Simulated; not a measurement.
## Mn3CdTe4, space group P4/mmm: a conversion between chain and input file, step by step

Computed with the program's Python interface.

Input file `input.yaml`:
```yaml
crystal:
  lattice:
    - [4.16496, 0.0, 0.0]
    - [0.0, 4.16496, 0.0]
    - [0.0, 0.0, 11.927832]
  atoms:
    - { symbol: Mn, position: [0.5, 0.5, 0.249236], spin: 4.0 }
    - { symbol: Mn, position: [0.0, 0.0, 0.0], spin: 4.0 }
    - { symbol: Mn, position: [0.5, 0.5, 0.750764], spin: 4.0 }
    - { symbol: Cd, position: [0.0, 0.0, 0.5] }
    - { symbol: Te, position: [0.0, 0.0, 0.240113] }
    - { symbol: Te, position: [0.5, 0.5, 0.0] }
    - { symbol: Te, position: [0.0, 0.0, 0.759887] }
    - { symbol: Te, position: [0.5, 0.5, 0.5] }
magnetization:
  spin_polarized: true
kpoints:
  mp_grid: { grid: [6, 6, 2] }
hamiltonian:
  xc: pbe
scf:
  occupations: { method: cold, width: 0.15 }
  convergence: { dr2_threshold: 1.0e-06 }
basis:
  ecutwfc: 470
output:
  stress: true
  eigenvalues: true
relax:
  f_tol: 0.02
  cell: {}
```

Notebook, run cell by cell (the value of a cell's last expression is shown):

**Cell 1**
```python
import dft as az
```

**Cell 2**
```python
model = az.Calculation.from_yaml("input.yaml")
print(model.to_python())
```
Output:
```text
(
    az.Lattice.of(((4.16496, 0.0, 0.0), (0.0, 4.16496, 0.0), (0.0, 0.0, 11.927832)))
    .atom("Mn", (0.5, 0.5, 0.249236), moment=4.0)
    .atom("Mn", (0.0, 0.0, 0.0), moment=4.0)
    .atom("Mn", (0.5, 0.5, 0.750764), moment=4.0)
    .atom("Cd", (0.0, 0.0, 0.5))
    .atom("Te", (0.0, 0.0, 0.240113))
    .atom("Te", (0.5, 0.5, 0.0))
    .atom("Te", (0.0, 0.0, 0.759887))
    .atom("Te", (0.5, 0.5, 0.5))
    .calculation()
    .basis(cutoff=470.0)
    .kpoints(6, 6, 2)
    .functional("pbe")
    .spin("collinear")
    .scf(tolerance=1e-06)
    .occupations(method="cold", width=0.15)
    .relax(force_tolerance=0.02, cell=True)
    .stress()
    .band_table(publish=True)
)
```

The input is only written out: it wasn't run, and its settings aren't tested. The structure comes from a database and needn't be a stable phase.

The run behind this (8 atoms in its input) needed 0.3 s on one thread of Intel Xeon 6975P-C (Granite Rapids). The host was shared with other jobs. The program was a development build.
